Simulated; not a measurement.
# C₂H₂BF: a spread of methods and bases

Aim: run C₂H₂BF under a spread of inputs, and see what each costs and gives.

Program: an electronic-structure code, Gaussian basis. Level of theory: the settings change from run to run. These are calculated values, not measurements.

### Step 1. The molecule

The structure was relaxed beforehand with PBE0-D4 in a triple-zeta def2 set.

6 atoms, charge 0, spin multiplicity 1.

Atoms are counted from 1 here; the program's logs count them from 0.

Bond lengths: B1–C2 1.496 Å, B1–H5 1.194 Å, B1–H6 1.194 Å, C2–C3 1.207 Å, C3–F4 1.264 Å. Angles: C2–B1–H5 119.9°, C2–B1–H6 119.9°, H5–B1–H6 120.2°, B1–C2–C3 180.0°, C2–C3–F4 180.0°.

### Step 2. PBE0/def2-SVP

This run has atoms shaken by 0.15 Å.

The input, in.yaml:

```yaml
crystal:
  periodic: [false, false, false]
  atoms:
    - {symbol: B, position_ang: [-0.573783, 0.863489, -0.331315]}
    - {symbol: C, position_ang: [0.137840, -0.309676, 0.239954]}
    - {symbol: C, position_ang: [0.836737, -1.269518, 0.415606]}
    - {symbol: F, position_ang: [1.508252, -2.103734, 0.905272]}
    - {symbol: H, position_ang: [-0.951022, 0.825515, -1.667323]}
    - {symbol: H, position_ang: [-0.816896, 1.626951, 0.778287]}
basis:
  gaussian: {orbitals: def2-SVP}
hamiltonian: {xc: {name: PBE0}}
output: {forces: true}
```

On the command line:

```
$ dft run in.yaml --threads 2 --pin off --events-out ev --progress --plain --max-ram 4352MiB
```

Output:

```text
Functional definition: PBE0
  name "PBE0"
  cite "Adamo & Barone, J. Chem. Phys. 110, 6158 (1999) doi:10.1063/1.478522"
  cite "Perdew, Burke & Ernzerhof, Phys. Rev. Lett. 77, 3865 (1996) doi:10.1103/PhysRevLett.77.3865"
  parent pbe
  parameter a = 0.25
  parameter kappa = 0.804
  parameter beta = 0.06672455060314922
  exchange = (1 - a)*pbe_x(kappa = kappa, mu = beta*pi^2/3) + a*exact_x
  correlation = pbe_c(beta = beta)
668 factors; integrals over basis functions are off by at most 1.0e-3 eV
mean field evaluation 1: about -5480.1389 eV, gradient 4.3e1 eV
mean field evaluation 2: about -5471.6481 eV, gradient 7.1e1 eV
mean field evaluation 4: about -5484.8552 eV, gradient 3.4e0 eV
mean field evaluation 8: about -5484.8868 eV, gradient 6.0e-2 eV
mean field -5484.88683043 eV, -201.5658732286 hartree, gradient 5.8e-5 eV, S^2 0.000000; 0 other end points of the search recorded, 0 dependent functions left out
the calculation of the forces begins
reference -5484.88685011 eV, -201.5658739518 hartree; 14, 14 occupied and 52, 52 virtual orbitals, 668 factors
Total energy: -5484.88685011 eV, -201.5658739518 hartree
Atom 0 at    -0.573783     0.863489    -0.331315 Å, force    -1.362747     0.678425     0.356715 eV/Å
Atom 1 at     0.137840    -0.309676     0.239954 Å, force    -1.128262     1.638875    -1.691166 eV/Å
Atom 2 at     0.836737    -1.269518     0.415606 Å, force    -2.366441     2.867686    -1.401518 eV/Å
Atom 3 at     1.508252    -2.103734     0.905272 Å, force     4.114843    -5.263063     2.569598 eV/Å
Atom 4 at    -0.951022     0.825515    -1.667323 Å, force     0.716511     0.596437     2.842386 eV/Å
Atom 5 at    -0.816896     1.626951     0.778287 Å, force     0.026096    -0.518360    -2.676016 eV/Å
Dipole moment:     0.204012    -0.240101     0.055569 e Å
```

It took 0.8 s on 2 threads of Arm Neoverse V1, shared host.

Largest force 7.158 eV/Å, dipole 1.54 D.

### Step 3. LC-wPBE/def2-TZVPP

Set apart from the defaults: charge -1, multiplicity 2, restricted open-shell orbitals, atoms shaken by 0.03 Å.

The input, in.yaml:

```yaml
crystal:
  periodic: [false, false, false]
  atoms:
    - {symbol: B, position_ang: [-0.581092, 0.877063, -0.400084]}
    - {symbol: C, position_ang: [0.195736, -0.263755, 0.058993]}
    - {symbol: C, position_ang: [0.914451, -1.187265, 0.413216]}
    - {symbol: F, position_ang: [1.572835, -2.165539, 0.780967]}
    - {symbol: H, position_ang: [-1.065312, 0.977510, -1.391829]}
    - {symbol: H, position_ang: [-0.953462, 1.815670, 0.459988]}
basis:
  gaussian: {orbitals: def2-TZVPP}
total_charge: -1
magnetization: {spin_polarized: false, initial_magnetization: 1}
hamiltonian: {xc: {name: LC-wPBE}}
output: {forces: true}
```

Same command.

Output (excerpt; [...] marks lines left out):

```text
Functional definition: LC-wPBE
  name "LC-wPBE"
  cite "Vydrov & Scuseria, J. Chem. Phys. 125, 234109 (2006) doi:10.1063/1.2409292"
  cite "Heyd & Scuseria, J. Chem. Phys. 120, 7274 (2004) doi:10.1063/1.1668634"
  cite "Ernzerhof & Perdew, J. Chem. Phys. 109, 3313 (1998) doi:10.1063/1.476928"
  cite "Perdew, Burke & Ernzerhof, Phys. Rev. Lett. 77, 3865 (1996) doi:10.1103/PhysRevLett.77.3865"
  parent pbe
[...]
803 factors; their error is unknown
249 factors; integrals over basis functions are off by at most 2.4e-5 eV
[...]
mean field -5494.61245902 eV, -201.9232834870 hartree, gradient 4.6e-5 eV, S^2 0.750000; 0 other end points of the search recorded, 0 dependent functions left out
[...]
reference -5494.61245903 eV, -201.9232834872 hartree; 15, 14 occupied and 137, 138 virtual orbitals, 803 factors
Total energy: -5494.61245903 eV, -201.9232834872 hartree
Atom 0 at    -0.581092     0.877063    -0.400084 Å, force    -0.714304     2.759946     3.074086 eV/Å
Atom 1 at     0.195736    -0.263755     0.058993 Å, force     1.702008    -2.172834     0.772402 eV/Å
Atom 2 at     0.914451    -1.187265     0.413216 Å, force    -3.018696     4.356107    -1.688828 eV/Å
Atom 3 at     1.572835    -2.165539     0.780967 Å, force     2.490337    -3.755830     1.453311 eV/Å
Atom 4 at    -1.065312     0.977510    -1.391829 Å, force    -1.065276     0.041772    -2.644966 eV/Å
Atom 5 at    -0.953462     1.815670     0.459988 Å, force     0.605931    -1.229161    -0.966003 eV/Å
Dipole moment:     0.831962    -1.266637     0.395398 e Å
```

Wall time 3 s (2 threads of Arm Neoverse V1, shared host).

Largest force 5.562 eV/Å.

### Step 4. B2GP-PLYP/def2-TZVP

This run has coordinates scaled by 1.25.

The input, in.yaml:

```yaml
crystal:
  periodic: [false, false, false]
  atoms:
    - {symbol: B, position_ang: [-0.828436, 1.106351, -0.406934]}
    - {symbol: C, position_ang: [0.248765, -0.334736, 0.104531]}
    - {symbol: C, position_ang: [1.117709, -1.496743, 0.516622]}
    - {symbol: F, position_ang: [2.028587, -2.713732, 0.948653]}
    - {symbol: H, position_ang: [-1.353815, 1.184274, -1.801459]}
    - {symbol: H, position_ang: [-1.160062, 2.174589, 0.580837]}
basis:
  gaussian: {orbitals: def2-TZVP}
hamiltonian: {xc: {name: B2GP-PLYP}}
```

Launched as before.

Output (excerpt; [...] marks lines left out):

```text
Functional definition: B2GP-PLYP
  name "B2GP-PLYP"
  cite "Karton, Tarnopolsky, Lamère, Schatz & Martin, J. Phys. Chem. A 112, 12868 (2008) doi:10.1021/jp801805p"
  cite "Becke, Phys. Rev. A 38, 3098 (1988) doi:10.1103/PhysRevA.38.3098"
  cite "Lee, Yang & Parr, Phys. Rev. B 37, 785 (1988) doi:10.1103/PhysRevB.37.785"
[...]
911 factors; integrals over basis functions are off by at most 1.0e-3 eV
[...]
mean field -5478.64793829 eV, -201.3365981712 hartree, gradient 2.9e-6 eV, S^2 0.000000; 0 other end points of the search recorded, 0 dependent functions left out; unrestricted orbitals would lower it
4 core orbitals not correlated: weight in the atoms' cores, before any rotation towards them, 1.000 or more for the frozen orbitals, at most 0.000 for the correlated occupied ones
reference -5478.64805355 eV, -201.3366024070 hartree; 10, 10 occupied and 122, 122 virtual orbitals, 911 factors
second order -23.13329745 eV of doubles, -0.00000000 eV of singles
Total energy: -5486.97604063 eV, -201.6426502873 hartree
```

Run time: 2.1 s. Hardware: 2 threads of Arm Neoverse V1, shared host.

### Step 5. BLYP/pcseg-2

Set apart from the defaults: density fitting with cc-pVTZ-jkfit, D3(BJ) dispersion.

The input, in.yaml:

```yaml
crystal:
  periodic: [false, false, false]
  atoms:
    - {symbol: B, position_ang: [-0.662749, 0.885081, -0.325547]}
    - {symbol: C, position_ang: [0.199012, -0.267789, 0.083625]}
    - {symbol: C, position_ang: [0.894168, -1.197395, 0.413298]}
    - {symbol: F, position_ang: [1.622870, -2.170986, 0.758923]}
    - {symbol: H, position_ang: [-1.083052, 0.947419, -1.441167]}
    - {symbol: H, position_ang: [-0.928050, 1.739671, 0.464669]}
basis:
  gaussian: {orbitals: pcseg-2, fitting: {mean_field: cc-pVTZ-jkfit}}
hamiltonian: {xc: {name: BLYP}, dispersion: d3bj}
output: {forces: true}
```

Same command.

Output (excerpt; [...] marks lines left out):

```text
Functional definition: BLYP
  name "BLYP"
  cite "Becke, Phys. Rev. A 38, 3098 (1988) doi:10.1103/PhysRevA.38.3098"
  cite "Lee, Yang & Parr, Phys. Rev. B 37, 785 (1988) doi:10.1103/PhysRevB.37.785"
[...]
376 factors; integrals over basis functions are off by at most 7.9e-1 eV
[...]
mean field -5497.71422454 eV, -202.0372712674 hartree, gradient 1.3e-5 eV, S^2 0.000000; 0 other end points of the search recorded, 0 dependent functions left out
[...]
reference -5497.71455907 eV, -202.0372835609 hartree; 14, 14 occupied and 134, 134 virtual orbitals, 376 factors
Total energy: -5497.88461095 eV, -202.0435328522 hartree
Atom 0 at    -0.662749     0.885081    -0.325547 Å, force     0.001246    -0.003358     0.001343 eV/Å
Atom 1 at     0.199012    -0.267789     0.083625 Å, force    -0.620822     0.829977    -0.294703 eV/Å
Atom 2 at     0.894168    -1.197395     0.413298 Å, force    -0.022091     0.031221    -0.010899 eV/Å
Atom 3 at     1.622870    -2.170986     0.758923 Å, force     0.668662    -0.894853     0.317458 eV/Å
Atom 4 at    -1.083052     0.947419    -1.441167 Å, force    -0.014010     0.015846    -0.012973 eV/Å
Atom 5 at    -0.928050     1.739671     0.464669 Å, force    -0.012986     0.021166    -0.000226 eV/Å
Dipole moment:     0.102981    -0.137636     0.048832 e Å
```

Run time: 1.2 s. Hardware: 2 threads of Arm Neoverse V1, shared host.

Largest force 1.161 eV/Å, dipole 0.86 D.

### Step 6. BCCD(T)/def2-mTZVP

Options: multiplicity 3, atoms shaken by 0.15 Å.

The input, in.yaml:

```yaml
crystal:
  periodic: [false, false, false]
  atoms:
    - {symbol: B, position_ang: [-0.520622, 0.658960, -0.422862]}
    - {symbol: C, position_ang: [0.208235, 0.054992, -0.136667]}
    - {symbol: C, position_ang: [0.953850, -0.929459, 0.452466]}
    - {symbol: F, position_ang: [1.834674, -1.967794, 0.555475]}
    - {symbol: H, position_ang: [-1.124758, 0.623746, -1.376377]}
    - {symbol: H, position_ang: [-1.194411, 1.714073, 0.314279]}
basis:
  gaussian: {orbitals: def2-mTZVP}
magnetization: {spin_polarized: true, initial_magnetization: 2}
hamiltonian: {xc: {name: HF}}
correlation: {method: bccd_t}
```

Same command.

Output (excerpt; [...] marks lines left out):

```text
Functional definition: HF
  name "HF"
  cite "Fock, Z. Phys. 61, 126 (1930) doi:10.1007/BF01340294"
  parent pbe
[...]
744 factors; integrals over basis functions are off by at most 1.2e-3 eV
[...]
mean field -5456.31311035 eV, -200.5158083836 hartree, gradient 7.2e-6 eV, S^2 2.195333; 6 other end points of the search recorded, 0 dependent functions left out
determinant -5456.31311035 eV, -200.5158083836 hartree, with singles and doubles -5470.65900360 eV, -201.0430102364 hartree
determinant -5454.64622901 eV, -200.4545516241 hartree, with singles and doubles -5469.01120986 eV, -200.9824549335 hartree
determinant -5454.10691161 eV, -200.4347320751 hartree, with singles and doubles -5467.84411896 eV, -200.9395651338 hartree
determinant -5453.47324529 eV, -200.4114452676 hartree, with singles and doubles -5467.90917697 eV, -200.9419559718 hartree
4 core orbitals not correlated: weight in the atoms' cores, before any rotation towards them, 1.000 or more for the frozen orbitals, at most 0.000 for the correlated occupied ones
reference -5456.31311035 eV, -200.5158083836 hartree; 11, 9 occupied and 67, 69 virtual orbitals, 744 factors
second order -13.36536995 eV of doubles, -0.00000000 eV of singles
cycle   1  -14.28299658 eV  change    6.3e-2 eV  update   2.2e-2
[...]
cycle  14  -14.28462483 eV  change   -4.4e-6 eV  update   1.6e-5
perturbative correction -0.67233993 eV, -0.0247080366 hartree
Total energy: -5471.27007511 eV, -201.0654667002 hartree
```

Run time: 22 s. Hardware: 2 threads of Arm Neoverse V1, shared host; peak memory 0.62 GiB.

⟨S²⟩ 2.195. The spin excess of 0.20 shows a contaminated determinant.

### Step 7. SPW92/def2-TZVPD

This run has charge +1, multiplicity 2, a grid of angular degree 23.

The input, in.yaml:

```yaml
crystal:
  periodic: [false, false, false]
  atoms:
    - {symbol: B, position_ang: [-0.662749, 0.885081, -0.325547]}
    - {symbol: C, position_ang: [0.199012, -0.267789, 0.083625]}
    - {symbol: C, position_ang: [0.894168, -1.197395, 0.413298]}
    - {symbol: F, position_ang: [1.622870, -2.170986, 0.758923]}
    - {symbol: H, position_ang: [-1.083052, 0.947419, -1.441167]}
    - {symbol: H, position_ang: [-0.928050, 1.739671, 0.464669]}
basis:
  gaussian: {orbitals: def2-TZVPD, final_grid: {core_spheres: 8, valence_spheres: 7, degree: 23}}
total_charge: 1
magnetization: {spin_polarized: true, initial_magnetization: 1}
hamiltonian: {xc: {name: SPW92}}
```

Same command.

Output:

```text
Functional definition: SPW92
  name "SPW92"
  cite "Dirac, Proc. Camb. Phil. Soc. 26, 376 (1930) doi:10.1017/S0305004100016108"
  cite "Slater, Phys. Rev. 81, 385 (1951) doi:10.1103/PhysRev.81.385"
  cite "Perdew & Wang, Phys. Rev. B 45, 13244 (1992) doi:10.1103/PhysRevB.45.13244"
  exchange = slater_x
  correlation = pw_c
812 factors; their error is unknown
mean field evaluation 1: about -5431.5018 eV, gradient 5.3e1 eV
mean field evaluation 2: about -5382.3303 eV, gradient 9.8e1 eV
mean field evaluation 4: about -5441.9905 eV, gradient 1.9e1 eV
mean field evaluation 8: about -5443.8299 eV, gradient 2.5e-1 eV
mean field evaluation 16: about -5443.8168 eV, gradient 2.0e-4 eV
mean field -5443.81678907 eV, -200.0565770467 hartree, gradient 5.8e-5 eV, S^2 0.751375; 1 other end points of the search recorded, 0 dependent functions left out
reference -5443.81682917 eV, -200.0565785206 hartree; 14, 13 occupied and 155, 156 virtual orbitals, 812 factors
Total energy: -5443.81682917 eV, -200.0565785206 hartree
```

Wall time 1.8 s (2 threads of Arm Neoverse V1, shared host); peak memory 0.25 GiB.

⟨S²⟩ 0.751.

### Step 8. PBEsol/aug-cc-pVTZ

This run has atoms shaken by 0.15 Å.

The input, in.yaml:

```yaml
crystal:
  periodic: [false, false, false]
  atoms:
    - {symbol: B, position_ang: [-0.482792, 0.808453, -0.545961]}
    - {symbol: C, position_ang: [0.123112, -0.304870, -0.071619]}
    - {symbol: C, position_ang: [0.998806, -0.995505, 0.571346]}
    - {symbol: F, position_ang: [1.651383, -2.078500, 0.669647]}
    - {symbol: H, position_ang: [-1.156400, 0.730235, -1.608061]}
    - {symbol: H, position_ang: [-0.894666, 1.897534, 0.664196]}
basis:
  gaussian: {orbitals: aug-cc-pVTZ}
hamiltonian: {xc: {name: PBEsol}}
output: {forces: true}
```

The command is unchanged.

Output (excerpt; [...] marks lines left out):

```text
Functional definition: PBEsol
  name "PBEsol"
  cite "Perdew et al., Phys. Rev. Lett. 100, 136406 (2008) doi:10.1103/PhysRevLett.100.136406"
  cite "Perdew, Burke & Ernzerhof, Phys. Rev. Lett. 77, 3865 (1996) doi:10.1103/PhysRevLett.77.3865"
  parent pbesol
[...]
963 factors; their error is unknown
[...]
mean field -5469.57830184 eV, -201.0032951793 hartree, gradient 1.4e-5 eV, S^2 0.000000; 0 other end points of the search recorded, 0 dependent functions left out
[...]
reference -5469.57836768 eV, -201.0032975990 hartree; 14, 14 occupied and 216, 216 virtual orbitals, 963 factors
Total energy: -5469.57836768 eV, -201.0032975990 hartree
Atom 0 at    -0.482792     0.808453    -0.545961 Å, force    -4.709145     5.153902     0.196999 eV/Å
Atom 1 at     0.123112    -0.304870    -0.071619 Å, force     4.867019    -4.770344     3.122636 eV/Å
Atom 2 at     0.998806    -0.995505     0.571346 Å, force    -2.421346     1.139329    -1.662898 eV/Å
Atom 3 at     1.651383    -2.078500     0.669647 Å, force     0.480118    -0.258060     0.268317 eV/Å
Atom 4 at    -1.156400     0.730235    -1.608061 Å, force     0.773006     0.628915     0.784140 eV/Å
Atom 5 at    -0.894666     1.897534     0.664196 Å, force     1.010348    -1.893741    -2.709195 eV/Å
Dipole moment:     0.208635    -0.252340    -0.028087 e Å
```

Wall time 2.9 s (2 threads of Arm Neoverse V1, shared host).

Largest force 7.496 eV/Å, dipole 1.58 D.

### Step 9. PBEsol/def2-TZVPD

Options: high accuracy.

The input, in.yaml:

```yaml
crystal:
  periodic: [false, false, false]
  atoms:
    - {symbol: B, position_ang: [-0.662749, 0.885081, -0.325547]}
    - {symbol: C, position_ang: [0.199012, -0.267789, 0.083625]}
    - {symbol: C, position_ang: [0.894168, -1.197395, 0.413298]}
    - {symbol: F, position_ang: [1.622870, -2.170986, 0.758923]}
    - {symbol: H, position_ang: [-1.083052, 0.947419, -1.441167]}
    - {symbol: H, position_ang: [-0.928050, 1.739671, 0.464669]}
basis:
  gaussian: {orbitals: def2-TZVPD}
hamiltonian: {xc: {name: PBEsol}}
accuracy: high
```

Same command.

Output:

```text
Functional definition: PBEsol
  name "PBEsol"
  cite "Perdew et al., Phys. Rev. Lett. 100, 136406 (2008) doi:10.1103/PhysRevLett.100.136406"
  cite "Perdew, Burke & Ernzerhof, Phys. Rev. Lett. 77, 3865 (1996) doi:10.1103/PhysRevLett.77.3865"
  parent pbesol
  exchange = pbesol_x
  correlation = pbesol_c
2549 factors; integrals over basis functions are off by at most 3.7e-9 eV
mean field evaluation 1: about -5462.5825 eV, gradient 6.2e1 eV
mean field evaluation 2: about -5433.6199 eV, gradient 1.2e2 eV
mean field evaluation 4: about -5471.1468 eV, gradient 1.4e1 eV
mean field evaluation 8: about -5471.7390 eV, gradient 4.0e-1 eV
mean field evaluation 16: about -5471.7390 eV, gradient 1.2e-5 eV
mean field -5471.73899133 eV, -201.0826990534 hartree, gradient 2.7e-8 eV, S^2 0.000000; 0 other end points of the search recorded, 0 dependent functions left out
reference -5471.73899603 eV, -201.0826992263 hartree; 14, 14 occupied and 155, 155 virtual orbitals, 2549 factors
Total energy: -5471.73899603 eV, -201.0826992263 hartree
```

Run time: 7.5 s. Hardware: 2 threads of Arm Neoverse V1, shared host; peak memory 0.55 GiB.

### Step 10. CAM-B3LYP/aug-pcseg-2

Set apart from the defaults: atoms shaken by 0.15 Å, density fitting with cc-pVTZ-jkfit.

The input, in.yaml:

```yaml
crystal:
  periodic: [false, false, false]
  atoms:
    - {symbol: B, position_ang: [-0.766202, 0.784780, -0.368456]}
    - {symbol: C, position_ang: [0.052749, -0.261036, 0.010497]}
    - {symbol: C, position_ang: [0.943710, -1.187617, 0.391111]}
    - {symbol: F, position_ang: [1.778752, -2.603516, 0.764277]}
    - {symbol: H, position_ang: [-1.099737, 1.092622, -1.559440]}
    - {symbol: H, position_ang: [-0.929841, 1.975483, 0.459399]}
basis:
  gaussian: {orbitals: aug-pcseg-2, fitting: {mean_field: cc-pVTZ-jkfit}}
hamiltonian: {xc: {name: CAM-B3LYP}}
```

Launched as before.

Output (excerpt; [...] marks lines left out):

```text
Functional definition: CAM-B3LYP
  name "CAM-B3LYP"
  cite "Yanai, Tew & Handy, Chem. Phys. Lett. 393, 51 (2004) doi:10.1016/j.cplett.2004.06.011"
  cite "Iikura, Tsuneda, Yanai & Hirao, J. Chem. Phys. 115, 3540 (2001) doi:10.1063/1.1383587"
  cite "Becke, Phys. Rev. A 38, 3098 (1988) doi:10.1103/PhysRevA.38.3098"
  cite "Lee, Yang & Parr, Phys. Rev. B 37, 785 (1988) doi:10.1103/PhysRevB.37.785"
  cite "Vosko, Wilk & Nusair, Can. J. Phys. 58, 1200 (1980) doi:10.1139/p80-159"
[...]
  # Exact exchange under (alpha + beta erf(omega r))/r, Becke's under what is left of 1/r.
[...]
376 factors; integrals over basis functions are off by at most 8.2e-1 eV
376 factors; integrals over basis functions are off by at most 3.7e-2 eV
[...]
mean field -5492.33391711 eV, -201.8395486161 hartree, gradient 5.4e-5 eV, S^2 0.000000; 0 other end points of the search recorded, 0 dependent functions left out
reference -5492.33405830 eV, -201.8395538048 hartree; 14, 14 occupied and 216, 216 virtual orbitals, 376 factors
Total energy: -5492.33405830 eV, -201.8395538048 hartree
```

Run time: 3.5 s. Hardware: 2 threads of Arm Neoverse V1, shared host; peak memory 0.37 GiB.

### Step 11. The runs in one table

| level | charge | multiplicity | geometry | functions | energy (eV) | time |
| --- | --- | --- | --- | --- | --- | --- |
| PBE0/def2-SVP | 0 | 1 | shaken | 66 | -5484.887 | 0.8 s |
| LC-wPBE/def2-TZVPP | -1 | 2 | shaken | 152 | -5494.612 | 3 s |
| B2GP-PLYP/def2-TZVP | 0 | 1 | scaled | 136 | -5486.976 | 2.1 s |
| BLYP/pcseg-2 | 0 | 1 | relaxed | 148 | -5497.885 | 1.2 s |
| BCCD(T)/def2-mTZVP | 0 | 3 | shaken | 82 | -5471.270 | 22 s |
| SPW92/def2-TZVPD | 1 | 2 | relaxed | 169 | -5443.817 | 1.8 s |
| PBEsol/aug-cc-pVTZ | 0 | 1 | shaken | 230 | -5469.578 | 2.9 s |
| PBEsol/def2-TZVPD | 0 | 1 | relaxed | 169 | -5471.739 | 7.5 s |
| CAM-B3LYP/aug-pcseg-2 | 0 | 1 | shaken | 230 | -5492.334 | 3.5 s |

### Step 12. Summary of results

```
                                         quantity                     value
                                             runs                         9
                                         quickest      PBE0/def2-SVP, 0.8 s
                                          slowest  BCCD(T)/def2-mTZVP, 22 s
spread of total energies, same state and geometry                   26.1 eV
```

BCCD(T)/def2-mTZVP took 28 times as long as PBE0/def2-SVP. The jobs differ in tasks and options as well as level. Total energies at one charge and spin differ by 26 eV between levels, so only differences within one level mean anything. At the PBE0-D4/def2-TZVP geometry and in the same state, runs without warnings or point charges leave forces up to 1.16 eV/Å (BLYP/pcseg-2), against 7.5 eV/Å where the atoms were moved.
